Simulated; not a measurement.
# CeThO4 (P4/mmm): the equilibrium volume, part 2 of 3

At what volume is CeThO4 (P4/mmm) free of pressure?

DFT PBE, scalar-relativistic, plane waves, PAW. Earlier steps stand in the parts before.

### Step 4. Next volume: 14.481 Å³/atom, shape and atoms relaxed (PBE, 6×6×4 mesh)

The input, input.yaml:

```yaml
crystal:
  lattice:
    - [3.9462068337, 0.0, 0.0]
    - [0.0, 3.9462068337, 0.0]
    - [0.0, 0.0, 5.5795709518]
  atoms:
    - { symbol: Ce, position: [0.5, 0.5, 0.5] }
    - { symbol: O, position: [0.0, 0.5, 0.7475926653] }
    - { symbol: O, position: [0.5, 0.0, 0.2524073347] }
    - { symbol: O, position: [0.0, 0.5, 0.2524073347] }
    - { symbol: O, position: [0.5, 0.0, 0.7475926653] }
    - { symbol: Th, position: [0.0, 0.0, 0.0] }
basis:
  ecutwfc: 420
  ecutrho_ratio: 4
kpoints:
  mp_grid: { grid: [6, 6, 4] }
hamiltonian:
  xc: pbe
scf:
  occupations: { method: gaussian, width: 0.05 }
output:
  forces: true
  stress: true
  eigenvalues: true
relax:
  f_tol: 0.04
  max_steps: 40
  cell: { stress_tol: 0.4, fix: [volume] }
```

Started as:

```bash
$ dft run input.yaml --threads 8 --pin off --max-ram 12288MiB --backend cpu --events-out ev --progress --plain --runs-dir out
```

Log:

```text
Warning: RAYON_NUM_THREADS=8 ignored (pool sized by the plan → 8); use --threads N
band count auto-derived: 34 (N_el = 48.0; filled up to band 24; 30 by the electrons, moments and atoms)
Engine: dft, aarch64-unknown-linux-gnu
Pseudopotentials: kind: paw
Pseudopotential: Ce, paw, valence charge 12, recommended cutoff 420 eV (normal), Ce.paw
Pseudopotential: O, paw, valence charge 6, recommended cutoff 420 eV (normal), O.paw
Pseudopotential: Th, paw, valence charge 12, recommended cutoff 420 eV (normal), Th.paw
Functional definition: PBE
  parameter kappa = 0.804
  parameter beta = 0.06672455060314922
  exchange = pbe_x(kappa = kappa, mu = beta*pi^2/3)
  correlation = pbe_c(beta = beta)
Crystal: 6 atoms, lattice volume = 86.888 Å³
Basis set: ecut = 420 eV, 1715 PW (Γ), exchange–correlation on 54×54×80 points (8 copies of the dense FFT grid, shifted against one another)
Bands: 34, of which v1, the nominal top of the filled ones, is band 24 counted from 1 (23 counted from 0)
Symmetry: 16 space group operations
Space group: P4/mmm (ITA 123), of the structure as read, at distance tolerance 4.4e-5 Å
k-points: 30 of 144
Non-local potential: Ce, projectors of the file, l = 0: 3, l = 1: 2, l = 2: 2, l = 3: 3
Non-local potential: O, projectors of the file, l = 0: 2, l = 1: 2, l = 2: 1
Non-local potential: Th, projectors of the file, l = 0: 3, l = 1: 2, l = 2: 2, l = 3: 3
PAW form: soft (Blöchl's): semilocal exchange-correlation on the pseudo side does not see the compensation charge
PAW one-centre angular grid: Ce, 590 points (default); XC on 64 Gauss nodes
PAW one-centre angular grid: O, 110 points (default); XC on 64 Gauss nodes
PAW one-centre angular grid: Th, 590 points (default); XC on 64 Gauss nodes
Initial density: superposition of atomic densities (neutral atoms: chi_scale 0, normalization atom), corrected by the library's trained network
Initial wavefunctions: pseudopotential atomic-orbital guess
Functional: x = pbe(κ = 0.804, μ = 0.2195149727645171), c = pbe(β = 0.06672455060314922)
SCF iter   1: F=—  HF=-22091.010186 eV  |F-HF|=—  |Δ(HF+E_count)|=         —  Δρ=8.24e-3  dr2=6.92e-2  ethr=1.77e-3  ⟨swp⟩=5.4  Hψ=4316  notcnv=0
preconditioner: auto → Resta (q_TF=auto, 2.471 Å⁻¹)  ε∞=6.8  [insulator: Δε(μ)=1.798 eV  Ē_g=10.964 eV  σ=0.050 eV  W_gap=1.00  n_scr=20 (ndim 8)  ℏωp=26.4 eV  f_vac=0.037  D(μ)=0.00/eV (n_scr^D=0)  ε∞_Penn≈6.8]
SCF iter   2: F=—  HF=-22091.021764 eV  |F-HF|=—  |Δ(HF+E_count)|=   1.16e-2  Δρ=1.29e-2  dr2=1.81e-1  ethr=1.44e-4  ⟨swp⟩=3.0  Hψ=2336  notcnv=0  defer=85
SCF iter   3: F=—  HF=-22091.006642 eV  |F-HF|=—  |Δ(HF+E_count)|=   1.51e-2  Δρ=2.00e-3  dr2=2.59e-3  ethr=1.44e-4  ⟨swp⟩=3.2  Hψ=1733  notcnv=0  defer=85
SCF iter   4: F=—  HF=-22091.007948 eV  |F-HF|=—  |Δ(HF+E_count)|=   1.31e-3  Δρ=9.87e-4  dr2=9.41e-4  ethr=5.41e-6  ⟨swp⟩=2.2  Hψ=1583  notcnv=0  defer=85
SCF iter   5: F=—  HF=-22091.007943 eV  |F-HF|=—  |Δ(HF+E_count)|=   4.43e-6  Δρ=3.47e-4  dr2=1.33e-4  ethr=1.96e-6  ⟨swp⟩=1.3  Hψ=942  notcnv=0  defer=85
SCF iter   6: F=—  HF=-22091.007961 eV  |F-HF|=—  |Δ(HF+E_count)|=   1.78e-5  Δρ=2.17e-4  dr2=5.16e-5  ethr=2.78e-7  ⟨swp⟩=2.8  Hψ=1550  notcnv=0  defer=85
SCF iter   7: F=—  HF=-22091.007887 eV  |F-HF|=—  |Δ(HF+E_count)|=   7.43e-5  Δρ=5.95e-5  dr2=4.10e-6  ethr=1.07e-7  ⟨swp⟩=1.0  Hψ=930  notcnv=0  defer=85
SCF iter   8: F=—  HF=-22091.007887 eV  |F-HF|=—  |Δ(HF+E_count)|=   1.26e-8  Δρ=8.94e-6  dr2=1.03e-7  ethr=8.53e-9  ⟨swp⟩=1.1  Hψ=936  notcnv=0  defer=85
SCF iter   9: F=-22091.007887 eV  HF=-22091.007887 eV  |F-HF|=2.03e-9  |Δ(HF+E_count)|=   3.05e-8  Δρ=1.99e-6  dr2=4.61e-9  ethr=2.08e-10  ⟨swp⟩=9.8  Hψ=4489  notcnv=0
SCF 1 converged in 9 iterations: F = -22091.007887 eV  dr2 = 4.61e-9
relax step   1: F+E_penalty+E_count = -22091.00788688 eV  Δ(F+E_penalty+E_count) = +0.000e0 eV  max|allowed force component| = 9.688e-2 eV/Å  Δτ_max = 0.0000 Å  P = -3.304 GPa  Ω = 86.888 Å³  fix = [volume]  reactions: volume -3.304 GPa  (9 SCF iters, dr2 threshold 1.00e-7 eV, accepted)
[... 11 lines left out ...]
relax step   2: F+E_penalty+E_count = -22091.00473152 eV  Δ(F+E_penalty+E_count) = +3.155e-3 eV  max|allowed force component| = 1.935e-1 eV/Å  Δτ_max = 0.0162 Å  P = -3.502 GPa  Ω = 86.888 Å³  energy of the carried Pulay correction = +2.441e-14 eV  fix = [volume]  (6 SCF iters, dr2 threshold 5.87e-7 eV, rejected (line search))
[... 10 lines left out ...]
relax step   3: F+E_penalty+E_count = -22091.00894058 eV  Δ(F+E_penalty+E_count) = -1.054e-3 eV  max|allowed force component| = 1.404e-4 eV/Å  Δτ_max = 0.0054 Å  P = -3.376 GPa  Ω = 86.888 Å³  energy of the carried Pulay correction = +1.907e-16 eV  fix = [volume]  reactions: volume -3.376 GPa  (7 SCF iters, accepted)
[... 8 lines left out ...]
relax step   4: F+E_penalty+E_count = -22091.00903033 eV  Δ(F+E_penalty+E_count) = -8.975e-5 eV  max|allowed force component| = 1.458e-4 eV/Å  Δτ_max = 0.0000 Å  P = -3.377 GPa  Ω = 86.888 Å³  fix = [volume]  reactions: volume -3.377 GPa  stress off target by 2.13e-2 GPa on what of the cell is left free  SCF on the basis re-selected at this cell (its energy is not comparable with the rows above)  (3 SCF iters)
basis re-selected at this cell: Δ(F+E_penalty+E_count) = -8.975e-5 eV, ΔP = -0.000 GPa vs the last step (what re-selecting the basis moved, of the pressure what is left beyond the Pulay correction that the steps carried, after the strain that the cell walked since its last selection, with what the two solves' SCF thresholds leave and, on support functions, any second-order correction that the steps lacked; it is no measure of the basis error at this ecutwfc). This SCF's stress stands 2.13e-2 GPa from its target on what of the cell is left free (relax.cell.stress_tol is 4.00e-1 GPa) and its largest allowed force component is 1.46e-4 eV/Å (relax.f_tol is 4.00e-2 eV/Å): within both
SCF converged after 3 iterations
Free energy (F): -22091.009030 eV
Harris-Foulkes:  -22091.009030 eV  (|F-HF|=6.40e-10)
Internal energy: -22091.009030 eV  (E = F + TS)
E sigma→0 (E₀):  -22091.009030 eV
Fermi energy:    11.672495 eV
--- Per-component energies (eV) ---
  E_band       = 36.978550
  E_kinetic    = 1314.117306
  E_local      = -1937.789567  (includes V_loc(G=0)·N_el)
  E_nonlocal   = 286.708165
  E_hartree    = 667.073761
  E_xc         = -917.076709
  E_vxc        = -814.174386  (∫ρ·V_xc dr)
  E_paw        = -18150.476431  (= ΣΔE_a)
  E_vpaw       = -146.039943  (= ΣTr[D̂ρ^β])
  E_aug_tail   = 0.009635  (compensation charges beyond the density's cutoff)
  E_ewald      = -3353.575190
  E_smearing   = -0.000000  (= −TS)
  E_closure    = -0.000000  (closes the sum)
  Σ components = -22091.009030   (vs F -22091.009030, Δ=0.00e0)
--- Forces (eV/Å), atoms counted from 1 ---
  atom   1  Ce     0.00000000     0.00000000     0.00000000
  atom   2  O      0.00000000     0.00000000     0.00014582
  atom   3  O      0.00000000     0.00000000    -0.00014582
  atom   4  O      0.00000000     0.00000000    -0.00014582
  atom   5  O      0.00000000     0.00000000     0.00014582
  atom   6  Th     0.00000000     0.00000000     0.00000000
  max |Σ_I F_I| component: 1.39e-17 eV/Å
--- Stress (GPa, compression-positive) ---
       -3.365837       0.000000       0.000000
        0.000000      -3.365837       0.000000
        0.000000       0.000000      -3.397849
  P = ⅓ Tr σ = -3.3765 GPa (-33.765 kbar)
--- Band table (eV; the first three rows and the last of 30) ---
  k-point 0: bands = ["-25.5519", "-21.7747", "-7.6566", "-5.5695", "-5.2306", "-4.6091", "-4.4679", "-4.4679", "-3.7984", "-3.4881", "-3.4881", "-0.7700", "6.9163", "7.1325", "7.1374", "7.1374", "9.6193", "9.6193", "9.9727", "9.9727", "10.1588", "10.1669", "10.1669", "10.1680", "12.5854", "12.7780", "12.7780", "12.9549", "12.9549", "12.9606", "13.2134", "16.0667", "16.3884", "16.7099"]
[... 3 lines left out ...]
--- Relaxed structure (3 steps of the walk, 2 accepted, 1 SCFs on fresh bases) ---
  F+E_penalty+E_count = -22091.00903033 eV   max|allowed force component| = 1.458e-4 eV/Å   (the final SCF, on the basis selected at the relaxed cell)
  cell:  # Å, volume = 86.8881 Å³
    - [3.946627129418192, 0.0, 0.0]
    - [0.0, 3.946627129418192, 0.0]
    - [0.0, 0.0, 5.578382623217389]
  atoms:
    - { symbol: Ce, position: [0.49999999999999994, 0.49999999999999994, 0.49999999999999994] }
    - { symbol: O, position: [1.3345004237261928e-36, 0.49999999999999994, 0.7466237182661881] }
    - { symbol: O, position: [0.49999999999999994, -1.1120836864384939e-37, 0.25337628173381194] }
    - { symbol: O, position: [-1.9064291767517044e-37, 0.49999999999999994, 0.25337628173381194] }
    - { symbol: O, position: [0.49999999999999994, -1.1120836864384939e-37, 0.7466237182661881] }
    - { symbol: Th, position: [9.532145883758521e-37, 7.943454903132101e-38, 2.5908854088162097e-20] }
```

It took 3.7 s on 8 threads of Arm Neoverse V2, shared host; peak memory 0.56 GiB.

Relaxation path:

```tsv
step	energy from step 1 (meV/atom)	largest force component (eV/Å)	pressure (GPa)	volume (Å³/atom)
1	0.0	0.097	-3.30	14.481
2	0.5	0.194	-3.50	14.481
3	-0.2	0.000	-3.38	14.481
4	-0.2	0.000	-3.38	14.481
```

Step 1 is the start. Step 2 was tried and not accepted. Step 4 repeats the geometry before it on a plane-wave basis chosen anew for the final cell, which leaves the energy as it was.

This gives: volume 14.481 Å³/atom, pressure -3.38 GPa, gap on the mesh 1.62 eV.

### Step 5. Next volume: 14.198 Å³/atom, shape and atoms relaxed (PBE, 6×6×4 mesh)

The input, input.yaml:

```yaml
crystal:
  lattice:
    - [3.9207365136, 0.0, 0.0]
    - [0.0, 3.9207365136, 0.0]
    - [0.0, 0.0, 5.5417873847]
  atoms:
    - { symbol: Ce, position: [0.5, 0.5, 0.5] }
    - { symbol: O, position: [0.0, 0.5, 0.7466237183] }
    - { symbol: O, position: [0.5, 0.0, 0.2533762817] }
    - { symbol: O, position: [0.0, 0.5, 0.2533762817] }
    - { symbol: O, position: [0.5, 0.0, 0.7466237183] }
    - { symbol: Th, position: [0.0, 0.0, 0.0] }
basis:
  ecutwfc: 420
  ecutrho_ratio: 4
kpoints:
  mp_grid: { grid: [6, 6, 4] }
hamiltonian:
  xc: pbe
scf:
  occupations: { method: gaussian, width: 0.05 }
output:
  forces: true
  stress: true
  eigenvalues: true
relax:
  f_tol: 0.01
  max_steps: 40
  cell: { stress_tol: 0.1, fix: [volume] }
```

Started as:

```bash
$ dft run input.yaml --threads 8 --pin off --max-ram 12288MiB --backend cpu --events-out ev --progress --plain --runs-dir out
```

Log:

```text
Warning: RAYON_NUM_THREADS=8 ignored (pool sized by the plan → 8); use --threads N
band count auto-derived: 34 (N_el = 48.0; filled up to band 24; 30 by the electrons, moments and atoms)
Engine: dft, aarch64-unknown-linux-gnu
Pseudopotentials: kind: paw
Pseudopotential: Ce, paw, valence charge 12, recommended cutoff 420 eV (normal), Ce.paw
Pseudopotential: O, paw, valence charge 6, recommended cutoff 420 eV (normal), O.paw
Pseudopotential: Th, paw, valence charge 12, recommended cutoff 420 eV (normal), Th.paw
Functional definition: PBE
  parameter kappa = 0.804
  parameter beta = 0.06672455060314922
  exchange = pbe_x(kappa = kappa, mu = beta*pi^2/3)
  correlation = pbe_c(beta = beta)
Crystal: 6 atoms, lattice volume = 85.189 Å³
Basis set: ecut = 420 eV, 1675 PW (Γ), exchange–correlation on 54×54×80 points (8 copies of the dense FFT grid, shifted against one another)
Bands: 34, of which v1, the nominal top of the filled ones, is band 24 counted from 1 (23 counted from 0)
Symmetry: 16 space group operations
Space group: P4/mmm (ITA 123), of the structure as read, at distance tolerance 4.4e-5 Å
k-points: 30 of 144
Non-local potential: Ce, projectors of the file, l = 0: 3, l = 1: 2, l = 2: 2, l = 3: 3
Non-local potential: O, projectors of the file, l = 0: 2, l = 1: 2, l = 2: 1
Non-local potential: Th, projectors of the file, l = 0: 3, l = 1: 2, l = 2: 2, l = 3: 3
PAW form: soft (Blöchl's): semilocal exchange-correlation on the pseudo side does not see the compensation charge
PAW one-centre angular grid: Ce, 590 points (default); XC on 64 Gauss nodes
PAW one-centre angular grid: O, 110 points (default); XC on 64 Gauss nodes
PAW one-centre angular grid: Th, 590 points (default); XC on 64 Gauss nodes
Initial density: superposition of atomic densities (neutral atoms: chi_scale 0, normalization atom), corrected by the library's trained network
Initial wavefunctions: pseudopotential atomic-orbital guess
Functional: x = pbe(κ = 0.804, μ = 0.2195149727645171), c = pbe(β = 0.06672455060314922)
SCF iter   1: F=—  HF=-22091.028037 eV  |F-HF|=—  |Δ(HF+E_count)|=         —  Δρ=7.49e-3  dr2=5.55e-2  ethr=1.77e-3  ⟨swp⟩=5.5  Hψ=4329  notcnv=0
preconditioner: auto → Resta (q_TF=auto, 2.480 Å⁻¹)  ε∞=6.8  [insulator: Δε(μ)=1.843 eV  Ē_g=11.056 eV  σ=0.050 eV  W_gap=1.00  n_scr=20 (ndim 8)  ℏωp=26.7 eV  f_vac=0.035  D(μ)=0.00/eV (n_scr^D=0)  ε∞_Penn≈6.8]
SCF iter   2: F=—  HF=-22091.035999 eV  |F-HF|=—  |Δ(HF+E_count)|=   7.96e-3  Δρ=1.07e-2  dr2=1.20e-1  ethr=1.16e-4  ⟨swp⟩=2.9  Hψ=2316  notcnv=0  defer=86
SCF iter   3: F=—  HF=-22091.025647 eV  |F-HF|=—  |Δ(HF+E_count)|=   1.04e-2  Δρ=1.90e-3  dr2=2.18e-3  ethr=1.16e-4  ⟨swp⟩=3.3  Hψ=1740  notcnv=0  defer=86
SCF iter   4: F=—  HF=-22091.026857 eV  |F-HF|=—  |Δ(HF+E_count)|=   1.21e-3  Δρ=8.72e-4  dr2=6.90e-4  ethr=4.53e-6  ⟨swp⟩=2.1  Hψ=1508  notcnv=0  defer=86
SCF iter   5: F=—  HF=-22091.026875 eV  |F-HF|=—  |Δ(HF+E_count)|=   1.81e-5  Δρ=2.72e-4  dr2=8.16e-5  ethr=1.44e-6  ⟨swp⟩=1.2  Hψ=981  notcnv=0  defer=86
SCF iter   6: F=—  HF=-22091.026850 eV  |F-HF|=—  |Δ(HF+E_count)|=   2.54e-5  Δρ=2.02e-4  dr2=4.33e-5  ethr=1.70e-7  ⟨swp⟩=2.5  Hψ=1575  notcnv=0  defer=86
SCF iter   7: F=—  HF=-22091.026847 eV  |F-HF|=—  |Δ(HF+E_count)|=   2.83e-6  Δρ=5.45e-5  dr2=3.35e-6  ethr=9.02e-8  ⟨swp⟩=1.0  Hψ=930  notcnv=0  defer=86
SCF iter   8: F=-22091.026847 eV  HF=-22091.026847 eV  |F-HF|=1.51e-9  |Δ(HF+E_count)|=   4.35e-8  Δρ=6.64e-6  dr2=5.92e-8  ethr=2.08e-10  ⟨swp⟩=9.9  Hψ=4873  notcnv=0
SCF 1 converged in 8 iterations: F = -22091.026847 eV  dr2 = 5.92e-8
relax step   1: F+E_penalty+E_count = -22091.02684703 eV  Δ(F+E_penalty+E_count) = +0.000e0 eV  max|allowed force component| = 3.507e-2 eV/Å  Δτ_max = 0.0000 Å  P = +0.031 GPa  Ω = 85.189 Å³  fix = [volume]  reactions: volume +0.031 GPa  (8 SCF iters, dr2 threshold 1.00e-7 eV, accepted)
[... 11 lines left out ...]
relax step   2: F+E_penalty+E_count = -22091.02650847 eV  Δ(F+E_penalty+E_count) = +3.386e-4 eV  max|allowed force component| = 6.642e-2 eV/Å  Δτ_max = 0.0054 Å  P = -0.038 GPa  Ω = 85.189 Å³  energy of the carried Pulay correction = -1.448e-16 eV  fix = [volume]  (6 SCF iters, dr2 threshold 7.69e-8 eV, rejected (line search))
[... 10 lines left out ...]
relax step   3: F+E_penalty+E_count = -22091.02697822 eV  Δ(F+E_penalty+E_count) = -1.312e-4 eV  max|allowed force component| = 2.117e-5 eV/Å  Δτ_max = 0.0019 Å  P = +0.007 GPa  Ω = 85.189 Å³  energy of the carried Pulay correction = -4.827e-17 eV  fix = [volume]  reactions: volume +0.007 GPa  (7 SCF iters, accepted)
[... 8 lines left out ...]
relax step   4: F+E_penalty+E_count = -22091.02698825 eV  Δ(F+E_penalty+E_count) = -1.004e-5 eV  max|allowed force component| = 2.475e-5 eV/Å  Δτ_max = 0.0000 Å  P = +0.007 GPa  Ω = 85.189 Å³  fix = [volume]  reactions: volume +0.007 GPa  stress off target by 3.36e-3 GPa on what of the cell is left free  SCF on the basis re-selected at this cell (its energy is not comparable with the rows above)  (3 SCF iters)
basis re-selected at this cell: Δ(F+E_penalty+E_count) = -1.004e-5 eV, ΔP = -0.000 GPa vs the last step (what re-selecting the basis moved, of the pressure what is left beyond the Pulay correction that the steps carried, after the strain that the cell walked since its last selection, with what the two solves' SCF thresholds leave and, on support functions, any second-order correction that the steps lacked; it is no measure of the basis error at this ecutwfc). This SCF's stress stands 3.36e-3 GPa from its target on what of the cell is left free (relax.cell.stress_tol is 1.00e-1 GPa) and its largest allowed force component is 2.47e-5 eV/Å (relax.f_tol is 1.00e-2 eV/Å): within both
SCF converged after 3 iterations
Free energy (F): -22091.026988 eV
Harris-Foulkes:  -22091.026988 eV  (|F-HF|=3.13e-10)
Internal energy: -22091.026988 eV  (E = F + TS)
E sigma→0 (E₀):  -22091.026988 eV
Fermi energy:    12.016936 eV
--- Per-component energies (eV) ---
  E_band       = 51.282814
  E_kinetic    = 1317.610103
  E_local      = -1910.508093  (includes V_loc(G=0)·N_el)
  E_nonlocal   = 286.539760
  E_hartree    = 659.715928
  E_xc         = -918.159482
  E_vxc        = -815.630677  (∫ρ·V_xc dr)
  E_paw        = -18150.578707  (= ΣΔE_a)
  E_vpaw       = -146.170099  (= ΣTr[D̂ρ^β])
  E_aug_tail   = 0.009684  (compensation charges beyond the density's cutoff)
  E_ewald      = -3375.656180
  E_smearing   = -0.000000  (= −TS)
  E_closure    = 0.000000  (closes the sum)
  Σ components = -22091.026988   (vs F -22091.026988, Δ=0.00e0)
--- Forces (eV/Å), atoms counted from 1 ---
  atom   1  Ce    -0.00000000    -0.00000000     0.00000000
  atom   2  O      0.00000000     0.00000000    -0.00002475
  atom   3  O      0.00000000     0.00000000     0.00002475
  atom   4  O      0.00000000     0.00000000     0.00002475
  atom   5  O      0.00000000     0.00000000    -0.00002475
  atom   6  Th    -0.00000000    -0.00000000     0.00000000
  max |Σ_I F_I| component: 4.73e-30 eV/Å
--- Stress (GPa, compression-positive) ---
        0.005085       0.000000       0.000000
        0.000000       0.005085       0.000000
        0.000000       0.000000       0.010129
  P = ⅓ Tr σ = 0.0068 GPa (0.068 kbar)
--- Band table (eV; the first three rows and the last of 30) ---
  k-point 0: bands = ["-25.1469", "-21.4078", "-7.4666", "-5.3181", "-4.9987", "-4.3503", "-4.1260", "-4.1260", "-3.4162", "-3.1041", "-3.1041", "-0.3028", "7.1289", "7.3332", "7.3389", "7.3389", "9.9366", "9.9366", "10.2401", "10.2401", "10.4320", "10.4424", "10.4424", "10.4449", "12.9618", "13.1642", "13.1642", "13.3467", "13.3467", "13.3537", "13.6135", "16.4183", "16.7953", "17.0711"]
[... 3 lines left out ...]
--- Relaxed structure (3 steps of the walk, 2 accepted, 1 SCFs on fresh bases) ---
  F+E_penalty+E_count = -22091.02698825 eV   max|allowed force component| = 2.475e-5 eV/Å   (the final SCF, on the basis selected at the relaxed cell)
  cell:  # Å, volume = 85.1893 Å³
    - [3.9208183890274206, 0.0, 0.0]
    - [0.0, 3.9208183890274206, 0.0]
    - [0.0, 0.0, 5.541555937370253]
  atoms:
    - { symbol: Ce, position: [0.5, 0.5, 0.49999999999999994] }
    - { symbol: O, position: [2.2486100763430695e-39, 0.5, 0.7462871815437027] }
    - { symbol: O, position: [0.5, 0.0, 0.25371281845629723] }
    - { symbol: O, position: [-7.495366921143565e-40, 0.5, 0.25371281845629723] }
    - { symbol: O, position: [0.5, 0.0, 0.7462871815437027] }
    - { symbol: Th, position: [0.0, 0.0, 0.0] }
```

It took 3.6 s on 8 threads of Arm Neoverse V2, shared host; peak memory 0.57 GiB.

The steps of the relaxation:

```tsv
step	energy from step 1 (meV/atom)	largest force component (eV/Å)	pressure (GPa)	volume (Å³/atom)
1	0.0	0.035	0.03	14.198
2	0.1	0.066	-0.04	14.198
3	0.0	0.000	0.01	14.198
4	0.0	0.000	0.01	14.198
```

Step 1 is the start. Step 2 was tried and not accepted. Step 4 repeats the geometry before it on a plane-wave basis chosen anew for the final cell, which leaves the energy as it was. The run keeps the 16 symmetry operations that it found, so it can't reach a distortion that breaks them.

Read off: volume 14.198 Å³/atom, pressure 0.01 GPa, mesh gap 1.67 eV.

(Continued in part 3 of 3.)
